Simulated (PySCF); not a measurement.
**From one method to the next for At³⁺ (triplet)**

Aim: see what other levels and later steps give for At³⁺ (triplet).

The runs use PySCF 2.14.0; method and basis as typed in the scripts.

2 further runs of the same task are left out: 1 for a known fault of the program, 1 that didn't finish.

## 1. The atom

At³⁺ (triplet): 1 atom, charge 3, spin multiplicity 3.

## 2. The run that the others are compared with

Input file input.py:

```python
from pyscf import gto, scf, mp

mol = gto.M(
    atom='At 0 0 0',
    basis='def2-svpd',
    ecp={'At': 'def2-svpd'},
    charge=3,
    spin=2,
    verbose=4,
)
mf = scf.UHF(mol)
mf.kernel()
mp.MP2(mf, frozen=4).kernel()
mf.dip_moment()
print('orbital energies (hartree):', [e[max(0, n-3):n+3].round(4) for e, n in zip(mf.mo_energy, mol.nelec)])
```

Launch:

```sh
$ OMP_NUM_THREADS=1 python input.py
```

The program printed:

```text
PySCF version 2.14.0

[INPUT] verbose = 4
[INPUT] num. atoms = 1
[INPUT] num. electrons = 22
[INPUT] charge = 3
[INPUT] spin (= nelec alpha-beta = 2S) = 2
[INPUT] symmetry False subgroup None
[INPUT] Mole.unit = angstrom
[INPUT] Symbol           X                Y                Z      unit          X                Y                Z       unit  Magmom
[INPUT]  1 At     0.000000000000   0.000000000000   0.000000000000 AA    0.000000000000   0.000000000000   0.000000000000 Bohr   0.0

nuclear repulsion = 0
number of shells = 13
number of NR pGTOs = 70
number of NR cGTOs = 35
basis = def2-svpd
ecp = {'At': 'def2-svpd'}

******** <class 'pyscf.scf.uhf.UHF'> ********
method = UHF
initial guess = minao
damping factor = 0
level_shift factor = 0
DIIS = <class 'pyscf.scf.diis.CDIIS'>
diis_start_cycle = 1
diis_space = 8
diis_damp = 0
SCF conv_tol = 1e-09
SCF conv_tol_grad = None
SCF max_cycles = 50
direct_scf = True
direct_scf_tol = 1e-13
number electrons alpha = 12  beta = 10
Set gradient conv threshold to 3.16228e-05
init E= -228.238008718643

[... the frontier-level lines of each cycle are left out ...]

cycle= 1 E= -259.245604182242  delta_E=  -31  |g|= 0.807  |ddm|= 8.43
cycle= 2 E= -259.375255328718  delta_E= -0.13  |g|= 0.102  |ddm|= 1.22
cycle= 3 E= -259.376472920243  delta_E= -0.00122  |g|= 0.00741  |ddm|= 0.123
cycle= 4 E= -259.376499505515  delta_E= -2.66e-05  |g|= 0.00127  |ddm|= 0.0111
cycle= 5 E= -259.376500865248  delta_E= -1.36e-06  |g|= 8.33e-05  |ddm|= 0.00359
cycle= 6 E= -259.376500870338  delta_E= -5.09e-09  |g|= 1.03e-05  |ddm|= 0.000267
cycle= 7 E= -259.376500870423  delta_E= -8.53e-11  |g|= 5.47e-07  |ddm|= 6.09e-05
Extra cycle  E= -259.376500870423  delta_E= -1.14e-13  |g|= 1.44e-07  |ddm|= 2.35e-06
converged SCF energy = -259.376500870423  <S^2> = 2.0049872  2S+1 = 3.003323

******** <class 'pyscf.mp.ump2.UMP2'> ********
nocc = (np.int64(8), np.int64(6)), nmo = (31, 31)
frozen orbitals 4
E(UMP2) = -259.419705263806  E_corr = -0.0432043933827259
E(SCS-UMP2) = -259.419573705653  E_corr = -0.0430728352298795
E_corr(same-spin) = -0.0101220424954518
E_corr(oppo-spin) = -0.0330823508872741

WARN: System has nonzero charge 3; the dipole moment is origin-dependent.
Location of origin: [0. 0. 0.]

Dipole moment(X, Y, Z, Debye): -0.00000, -0.00000, -0.00000
orbital energies (hartree): [array([-1.9982, -1.3795, -1.3795, -1.0226, -0.5368, -0.5155]), array([-2.8959, -2.8959, -1.8118, -0.9778, -0.9211, -0.9211])]
```

It took 0.42 s on 1 thread of AMD EPYC 9R45, shared host; peak memory 0.12 GiB.

Base result: E(SCF) = -259.376501 Eh, 7 cycles, E(MP2) − E(SCF) = -0.04320 Eh, ⟨S²⟩ = 2.005.

The triplet is typed in the script; nothing here shows that it is the ground state.

## 3. Pbe0 (UKS)

Edit 1 changes functional: none (Hartree–Fock) → pbe0; SCF type: UHF → UKS; step after the SCF: mp2 → analyze.

Edit input.py of step 2 so:

```diff
@@ -1,2 +1,2 @@
-from pyscf import gto, scf, mp
+from pyscf import gto, dft
 
@@ -10,5 +10,5 @@
 )
-mf = scf.UHF(mol)
+mf = dft.UKS(mol, xc='pbe0')
 mf.kernel()
-mp.MP2(mf, frozen=4).kernel()
+mf.mulliken_pop()
 mf.dip_moment()
```

Launch:

```sh
$ OMP_NUM_THREADS=1 python input.py
```

The program printed:

```text
[... 19 set-up lines left out, the same as in an earlier log ...]
******** <class 'pyscf.dft.uks.UKS'> ********
method = UKS
[... 13 set-up lines left out, the same as in an earlier log ...]
XC library pyscf.dft.libxc version 7.0.0
    S. Lehtola, C. Steigemann, M. J.T. Oliveira, and M. A.L. Marques.,  SoftwareX 7, 1–5 (2018)
XC functionals = pbe0
    C. Adamo and V. Barone.,  J. Chem. Phys. 110, 6158 (1999)
    M. Ernzerhof and G. E. Scuseria.,  J. Chem. Phys. 110, 5029 (1999)
radial grids:
    Treutler-Ahlrichs [JCP 102, 346 (1995); DOI:10.1063/1.469408] (M4) radial grids
[... 1 set-up line left out, the same as in an earlier log ...]
becke partition: Becke, JCP 88, 2547 (1988); DOI:10.1063/1.454033
pruning grids: <function nwchem_prune>
grids dens level: 3
symmetrized grids: False
atomic radii adjust function: <function treutler_atomic_radii_adjust>
small_rho_cutoff = 0
[... 1 set-up line left out, the same as in an earlier log ...]
tot grids = 24008
init E= -230.11218504344

[... the frontier-level lines of each cycle are left out ...]

cycle= 1 E= -260.146950418915  delta_E=  -30  |g|= 1.01  |ddm|= 8.75
cycle= 2 E= -260.380538711738  delta_E= -0.234  |g|= 0.287  |ddm|= 2.26
cycle= 3 E= -260.400241632069  delta_E= -0.0197  |g|= 0.00704  |ddm|= 0.467
cycle= 4 E= -260.400258428945  delta_E= -1.68e-05  |g|= 0.000423  |ddm|= 0.0174
cycle= 5 E= -260.400258484266  delta_E= -5.53e-08  |g|= 1.07e-05  |ddm|= 0.000796
cycle= 6 E= -260.400258484348  delta_E= -8.18e-11  |g|= 1.66e-07  |ddm|= 3.35e-05
Extra cycle  E= -260.400258484348  delta_E= -1.14e-13  |g|= 3.01e-08  |ddm|= 4.06e-07
converged SCF energy = -260.400258484348  <S^2> = 2.0014084  2S+1 = 3.0009388
 ** Mulliken pop       alpha | beta **
pop of  0 At 5s        1.42959 | 1.42988
pop of  0 At 6s       -0.37747 | -0.37715
pop of  0 At 7s        0.84264 | 0.86243
pop of  0 At 8s        0.10558 | 0.07876
pop of  0 At 9s       -0.00041 | 0.00566
pop of  0 At 5px       0.51075 | 0.56011
pop of  0 At 5py       0.54997 | 0.56009
pop of  0 At 5pz       0.51834 | 0.56010
pop of  0 At 6px       0.50670 | 0.44351
pop of  0 At 6py       0.45505 | 0.44279
pop of  0 At 6pz       0.49670 | 0.44337
pop of  0 At 7px       0.75706 | -0.00405
pop of  0 At 7py       0.14857 | -0.00320
pop of  0 At 7pz       0.63924 | -0.00389
pop of  0 At 8px       0.21194 | 0.00046
pop of  0 At 8py       0.04229 | 0.00034
pop of  0 At 8pz       0.17909 | 0.00044
pop of  0 At 9px      -0.00768 | -0.00003
pop of  0 At 9py      -0.00154 | -0.00002
pop of  0 At 9pz      -0.00649 | -0.00002
pop of  0 At 5dxy      0.98587 | 0.99005
pop of  0 At 5dyz      0.98617 | 0.98997
pop of  0 At 5dz^2     0.98540 | 0.99032
pop of  0 At 5dxz      0.98494 | 0.99057
pop of  0 At 5dx2-y2    0.98596 | 0.99011
pop of  0 At 6dxy      0.01443 | 0.01007
pop of  0 At 6dyz      0.01414 | 0.01032
pop of  0 At 6dz^2     0.01491 | 0.00979
pop of  0 At 6dxz      0.01538 | 0.00949
pop of  0 At 6dx2-y2    0.01436 | 0.01020
pop of  0 At 7dxy     -0.00030 | -0.00010
pop of  0 At 7dyz     -0.00029 | -0.00012
pop of  0 At 7dz^2    -0.00031 | -0.00008
pop of  0 At 7dxz     -0.00032 | -0.00006
pop of  0 At 7dx2-y2   -0.00029 | -0.00011
In total            12.00000 | 10.00000
 ** Mulliken atomic charges   ( Nelec_alpha | Nelec_beta ) **
charge of  0At =      3.00000  (    12.00000     10.00000 )

WARN: System has nonzero charge 3; the dipole moment is origin-dependent.
Location of origin: [0. 0. 0.]

Dipole moment(X, Y, Z, Debye):  0.00000,  0.00000, -0.00000
orbital energies (hartree): [array([-1.8279, -1.2632, -1.2632, -1.1766, -0.6249, -0.6211]), array([-2.629 , -2.629 , -1.7408, -1.1381, -1.0916, -1.0916])]
```

It took 0.61 s on 1 thread of AMD EPYC 9R45, shared host; peak memory 0.14 GiB.

Result: E(SCF) = -260.400258 Eh, 6 cycles, ⟨S²⟩ = 2.001.

## 4. CASSCF (ROHF)

Edit 2 changes step after the SCF: mp2 → casscf; SCF type: UHF → ROHF; active space: none → 2 electrons in 4 orbitals.

Input file input.py:

```python
from pyscf import gto, scf, mcscf

mol = gto.M(
    atom='At 0 0 0',
    basis='def2-svpd',
    ecp={'At': 'def2-svpd'},
    charge=3,
    spin=2,
    verbose=4,
)
mf = scf.ROHF(mol)
mf.kernel()
mc = mcscf.CASSCF(mf, 4, 2)
mc.kernel()
mc.analyze()
mf.dip_moment()
print('orbital energies (hartree):', mf.mo_energy[..., max(0, mol.nelec[1]-3):mol.nelec[0]+3].round(4))
```

Launch:

```sh
$ OMP_NUM_THREADS=1 python input.py
```

The program printed:

```text
[... 19 set-up lines left out, the same as in an earlier log ...]
******** <class 'pyscf.scf.rohf.ROHF'> ********
method = ROHF
[... 12 set-up lines left out, the same as in an earlier log ...]
num. doubly occ = 10  num. singly occ = 2
[... 1 set-up line left out, the same as in an earlier log ...]
init E= -228.238008718643

WARN: HOMO -1.142639787355 >= LUMO -1.14263978735501

cycle= 1 E= -259.245604182242  delta_E=  -31  |g|=  1.1  |ddm|= 8.43
  HOMO = -1.09966755451681  LUMO = -0.959653434975867  gap/eV = 3.80998
cycle= 2 E= -259.371323308444  delta_E= -0.126  |g|= 0.144  |ddm|= 1.24
  HOMO = -1.15304706719675  LUMO = -1.00592883957524  gap/eV = 4.00329
cycle= 3 E= -259.373080591596  delta_E= -0.00176  |g|= 0.0126  |ddm|= 0.155
  HOMO = -1.1466042027213  LUMO = -1.00021969535476  gap/eV = 3.98333
cycle= 4 E= -259.373105031474  delta_E= -2.44e-05  |g|= 0.000791  |ddm|= 0.0109
  HOMO = -1.14643524557562  LUMO = -1.00006250873757  gap/eV = 3.98301
cycle= 5 E= -259.373105191269  delta_E= -1.6e-07  |g|= 4.64e-05  |ddm|= 0.00143
  HOMO = -1.14642256236329  LUMO = -1.00004907259541  gap/eV = 3.98303
cycle= 6 E= -259.373105192038  delta_E= -7.69e-10  |g|= 3.97e-06  |ddm|= 0.000136
  HOMO = -1.1464238022688  LUMO = -1.00004986200911  gap/eV = 3.98304
Extra cycle  E= -259.373105192045  delta_E= -7.28e-12  |g|= 7.12e-07  |ddm|= 1.33e-05
converged SCF energy = -259.373105192045

******** <class 'pyscf.mcscf.mc1step.CASSCF'> ********
CAS (2e+0e, 4o), ncore = 10, nvir = 21
max_cycle_macro = 50
max_cycle_micro = 4
conv_tol = 1e-07
conv_tol_grad = None
orbital rotation max_stepsize = 0.02
orbital rotation threshold for CI restart = 0.01
augmented hessian ah_max_cycle = 30
augmented hessian ah_conv_tol = 1e-12
augmented hessian ah_linear dependence = 1e-14
augmented hessian ah_level shift = 1e-08
augmented hessian ah_start_tol = 2.5
augmented hessian ah_start_cycle = 3
augmented hessian ah_grad_trust_region = 3
kf_trust_region = 3
kf_interval = 4
ci_response_space = 4
ci_grad_trust_region = 3
with_dep4 0
natorb = False
canonicalization = True
sorting_mo_energy = False
ao2mo_level = 2
internal_rotation = False
******** <class 'pyscf.fci.direct_spin1.FCISolver'> ********
max. cycles = 50
conv_tol = 1e-08
davidson only = False
linear dependence = 1e-12
level shift = 0.001
max iter space = 12
nroots = 1
pspace_size = 400
spin = None
CASCI E = -259.373105192045  S^2 = 2.0000000
Set conv_tol_grad to 0.000316228
macro iter   1 (  1 JK    1 micro), CASSCF E = -259.373105192045  dE =  0.00000000e+00  S^2 = 2.0000000
               |grad[o]|=7.12e-07  |grad[c]|=5.33e-15  |ddm|=    0  |maxRot[o]|=    0
1-step CASSCF converged in   1 macro (  1 JK   1 micro) steps
CASSCF canonicalization
Density matrix diagonal elements [1.00000000e+00 1.00000000e+00 8.52223344e-26 2.75529459e-31]
CASSCF energy = -259.373105192045
CASCI E = -259.373105192045  E(CI) = -3.10536627533116  S^2 = 2.0000000
Natural occ [ 1.00000000e+00  1.00000000e+00 -1.86421669e-27 -1.71360305e-20]
Natural orbital (expansion on meta-Lowdin AOs) in CAS space
               #1        #2        #3        #4
0 At 5s          0.00000  -0.00000  -0.00015  -0.01712
0 At 6s          0.00000  -0.00000   0.00091   0.10127
0 At 7s          0.00000   0.00000  -0.00695  -0.77519
0 At 8s         -0.00000   0.00000  -0.00469  -0.52341
0 At 9s          0.00000  -0.00000   0.00238   0.26547
0 At 5px        -0.00558   0.00884   0.04051  -0.00036
0 At 5py        -0.01675   0.04030  -0.00958   0.00009
0 At 5pz         0.04122   0.01757   0.00159  -0.00001
0 At 6px         0.03796  -0.06009  -0.27994   0.00251
0 At 6py         0.11390  -0.27407   0.06619  -0.00059
0 At 6pz        -0.28034  -0.11949  -0.01101   0.00010
0 At 7px        -0.03319   0.05255   0.22763  -0.00204
0 At 7py        -0.09960   0.23965  -0.05382   0.00048
0 At 7pz         0.24513   0.10449   0.00896  -0.00008
0 At 8px        -0.11227   0.17774   0.89905  -0.00806
0 At 8py        -0.33690   0.81062  -0.21256   0.00191
0 At 8pz         0.82916   0.35343   0.03537  -0.00032
0 At 9px         0.01772  -0.02805  -0.07409   0.00066
0 At 9py         0.05318  -0.12795   0.01752  -0.00016
0 At 9pz        -0.13087  -0.05579  -0.00292   0.00003
0 At 5dxy       -0.00000   0.00000   0.00019   0.02099
0 At 5dyz        0.00000  -0.00000  -0.00002  -0.00272
0 At 5dz^2       0.00000   0.00000  -0.00029  -0.03259
0 At 5dxz        0.00000   0.00000   0.00014   0.01520
0 At 5dx2-y2    -0.00000   0.00000   0.00001   0.00060
0 At 6dxy        0.00000   0.00000   0.00074   0.08225
0 At 6dyz        0.00000  -0.00000  -0.00010  -0.01065
0 At 6dz^2       0.00000  -0.00000  -0.00114  -0.12775
0 At 6dxz       -0.00000  -0.00000   0.00019   0.02122
0 At 6dx2-y2    -0.00000  -0.00000   0.00001   0.00083
0 At 7dxy        0.00000  -0.00000  -0.00055  -0.06085
0 At 7dyz        0.00000   0.00000   0.00007   0.00788
0 At 7dz^2       0.00000  -0.00000   0.00085   0.09451
0 At 7dxz        0.00000   0.00000  -0.00069  -0.07694
0 At 7dx2-y2    -0.00000  -0.00000  -0.00003  -0.00303
<mo_coeff-mcscf|mo_coeff-hf>  1      1        1.00000000
<mo_coeff-mcscf|mo_coeff-hf>  2      2        1.00000000
<mo_coeff-mcscf|mo_coeff-hf>  3      4        0.95118944
<mo_coeff-mcscf|mo_coeff-hf>  4      3        0.95118944
<mo_coeff-mcscf|mo_coeff-hf>  5      5        1.00000000
<mo_coeff-mcscf|mo_coeff-hf>  6      6        0.44288114
<mo_coeff-mcscf|mo_coeff-hf>  6      7        0.89658034
<mo_coeff-mcscf|mo_coeff-hf>  7      6        0.89658034
<mo_coeff-mcscf|mo_coeff-hf>  7      7       -0.44288114
<mo_coeff-mcscf|mo_coeff-hf>  8      9        0.98300799
<mo_coeff-mcscf|mo_coeff-hf>  9      8        0.98300799
<mo_coeff-mcscf|mo_coeff-hf>  10     10       1.00000000
<mo_coeff-mcscf|mo_coeff-hf>  11     11       1.00000000
<mo_coeff-mcscf|mo_coeff-hf>  12     12       1.00000000
<mo_coeff-mcscf|mo_coeff-hf>  13     13       1.00000000
<mo_coeff-mcscf|mo_coeff-hf>  14     14       1.00000000
<mo_coeff-mcscf|mo_coeff-hf>  15     15       1.00000000
<mo_coeff-mcscf|mo_coeff-hf>  16     17       0.93510953
<mo_coeff-mcscf|mo_coeff-hf>  17     16       0.93510953
<mo_coeff-mcscf|mo_coeff-hf>  18     18       0.99497261
<mo_coeff-mcscf|mo_coeff-hf>  19     19       0.99497261
<mo_coeff-mcscf|mo_coeff-hf>  20     20       1.00000000
<mo_coeff-mcscf|mo_coeff-hf>  21     22       0.97584257
<mo_coeff-mcscf|mo_coeff-hf>  22     21       0.97584257
<mo_coeff-mcscf|mo_coeff-hf>  23     23       1.00000000
<mo_coeff-mcscf|mo_coeff-hf>  24     24       1.00000000
<mo_coeff-mcscf|mo_coeff-hf>  25     25       0.83610607
<mo_coeff-mcscf|mo_coeff-hf>  25     26      -0.54856780
<mo_coeff-mcscf|mo_coeff-hf>  26     25       0.54856780
<mo_coeff-mcscf|mo_coeff-hf>  26     26       0.83610607
<mo_coeff-mcscf|mo_coeff-hf>  27     27       0.53342692
<mo_coeff-mcscf|mo_coeff-hf>  27     28       0.84584616
<mo_coeff-mcscf|mo_coeff-hf>  28     27       0.84584616
<mo_coeff-mcscf|mo_coeff-hf>  28     28      -0.53342692
<mo_coeff-mcscf|mo_coeff-hf>  29     29       1.00000000
<mo_coeff-mcscf|mo_coeff-hf>  30     31       0.98813214
<mo_coeff-mcscf|mo_coeff-hf>  31     30       0.98813214
<mo_coeff-mcscf|mo_coeff-hf>  32     32       1.00000000
<mo_coeff-mcscf|mo_coeff-hf>  33     33       0.79662622
<mo_coeff-mcscf|mo_coeff-hf>  33     34      -0.60447222
<mo_coeff-mcscf|mo_coeff-hf>  34     33       0.60447222
<mo_coeff-mcscf|mo_coeff-hf>  34     34       0.79662622
<mo_coeff-mcscf|mo_coeff-hf>  35     35       1.00000000
** Largest CI components **
  [alpha occ-orbitals] [beta occ-orbitals]            CI coefficient
  [0 1]                []                              1.000000000000
 ** Mulliken pop on meta-lowdin orthogonal AOs  **
 ** Mulliken pop  **
pop of  0 At 5s           1.79953
pop of  0 At 6s           1.94201
pop of  0 At 7s           0.05860
pop of  0 At 8s           0.10340
pop of  0 At 9s           0.09644
pop of  0 At 5px          0.01901
pop of  0 At 5py          0.02104
pop of  0 At 5pz          0.02116
pop of  0 At 6px          1.67957
pop of  0 At 6py          1.76541
pop of  0 At 6pz          1.77036
pop of  0 At 7px          0.13213
pop of  0 At 7py          0.19436
pop of  0 At 7pz          0.19794
pop of  0 At 8px          0.13020
pop of  0 At 8py          0.85577
pop of  0 At 8pz          0.89754
pop of  0 At 9px          0.09342
pop of  0 At 9py          0.11056
pop of  0 At 9pz          0.11154
pop of  0 At 5dxy         1.69621
pop of  0 At 5dyz         1.69779
pop of  0 At 5dz^2        1.69789
pop of  0 At 5dxz         1.74167
pop of  0 At 5dx2-y2      1.73941
pop of  0 At 6dxy         0.00229
pop of  0 At 6dyz         0.00234
pop of  0 At 6dz^2        0.00235
pop of  0 At 6dxz         0.11746
pop of  0 At 6dx2-y2      0.11799
pop of  0 At 7dxy         0.30150
pop of  0 At 7dyz         0.29988
pop of  0 At 7dz^2        0.29977
pop of  0 At 7dxz         0.14087
pop of  0 At 7dx2-y2      0.14260
 ** Mulliken atomic charges  **
charge of    0At =      3.00000
Mulliken spin population analysis on meta-Lowdin AOs:
 ** Mulliken pop on meta-lowdin orthogonal AOs  **
 ** Mulliken pop  **
pop of  0 At 5s           0.00000
pop of  0 At 6s           0.00000
pop of  0 At 7s           0.00000
pop of  0 At 8s           0.00000
pop of  0 At 9s           0.00000
pop of  0 At 5px          0.00011
pop of  0 At 5py          0.00190
pop of  0 At 5pz          0.00201
pop of  0 At 6px          0.00505
pop of  0 At 6py          0.08809
pop of  0 At 6pz          0.09287
pop of  0 At 7px          0.00386
pop of  0 At 7py          0.06735
pop of  0 At 7pz          0.07100
pop of  0 At 8px          0.04420
pop of  0 At 8py          0.77060
pop of  0 At 8pz          0.81242
pop of  0 At 9px          0.00110
pop of  0 At 9py          0.01920
pop of  0 At 9pz          0.02024
pop of  0 At 5dxy         0.00000
pop of  0 At 5dyz         0.00000
pop of  0 At 5dz^2        0.00000
pop of  0 At 5dxz         0.00000
pop of  0 At 5dx2-y2      0.00000
pop of  0 At 6dxy         0.00000
pop of  0 At 6dyz         0.00000
pop of  0 At 6dz^2        0.00000
pop of  0 At 6dxz         0.00000
pop of  0 At 6dx2-y2      0.00000
pop of  0 At 7dxy         0.00000
pop of  0 At 7dyz         0.00000
pop of  0 At 7dz^2        0.00000
pop of  0 At 7dxz         0.00000
pop of  0 At 7dx2-y2      0.00000
 ** Mulliken atomic charges  **
charge of    0At =     23.00000
spop of 0 At 5s         0.00000
spop of 0 At 6s         0.00000
spop of 0 At 7s         0.00000
spop of 0 At 8s         0.00000
spop of 0 At 9s         0.00000
spop of 0 At 5px        0.00011
spop of 0 At 5py        0.00190
spop of 0 At 5pz        0.00201
spop of 0 At 6px        0.00505
spop of 0 At 6py        0.08809
spop of 0 At 6pz        0.09287
spop of 0 At 7px        0.00386
spop of 0 At 7py        0.06735
spop of 0 At 7pz        0.07100
spop of 0 At 8px        0.04420
spop of 0 At 8py        0.77060
spop of 0 At 8pz        0.81242
spop of 0 At 9px        0.00110
spop of 0 At 9py        0.01920
spop of 0 At 9pz        0.02024
spop of 0 At 5dxy       0.00000
spop of 0 At 5dyz       0.00000
spop of 0 At 5dz^2      0.00000
spop of 0 At 5dxz       0.00000
spop of 0 At 5dx2-y2    0.00000
spop of 0 At 6dxy       0.00000
spop of 0 At 6dyz       0.00000
spop of 0 At 6dz^2      0.00000
spop of 0 At 6dxz       0.00000
spop of 0 At 6dx2-y2    0.00000
spop of 0 At 7dxy       0.00000
spop of 0 At 7dyz       0.00000
spop of 0 At 7dz^2      0.00000
spop of 0 At 7dxz       0.00000
spop of 0 At 7dx2-y2    0.00000
Mulliken atomic spins:
spin of  0At =      2.00000

WARN: System has nonzero charge 3; the dipole moment is origin-dependent.
Location of origin: [0. 0. 0.]

Dipole moment(X, Y, Z, Debye): -0.00000, -0.00000, -0.00000
orbital energies (hartree): [-2.9092 -2.9092 -1.9039 -1.1464 -1.1464 -1.     -0.5301 -0.4913]
```

Run time: 0.57 s. Hardware: 1 thread of AMD EPYC 9R45, shared host.

This run: E(SCF) = -259.373105 Eh (+0.0924 eV from the base), 6 cycles, E(CAS) − E(SCF) = 0.00000 Eh.

Natural occupations of the active orbitals: 1.00, 1.00, 0.00, 0.00. All lie within 0.1 of a whole number.

[end of part 1 of 2]
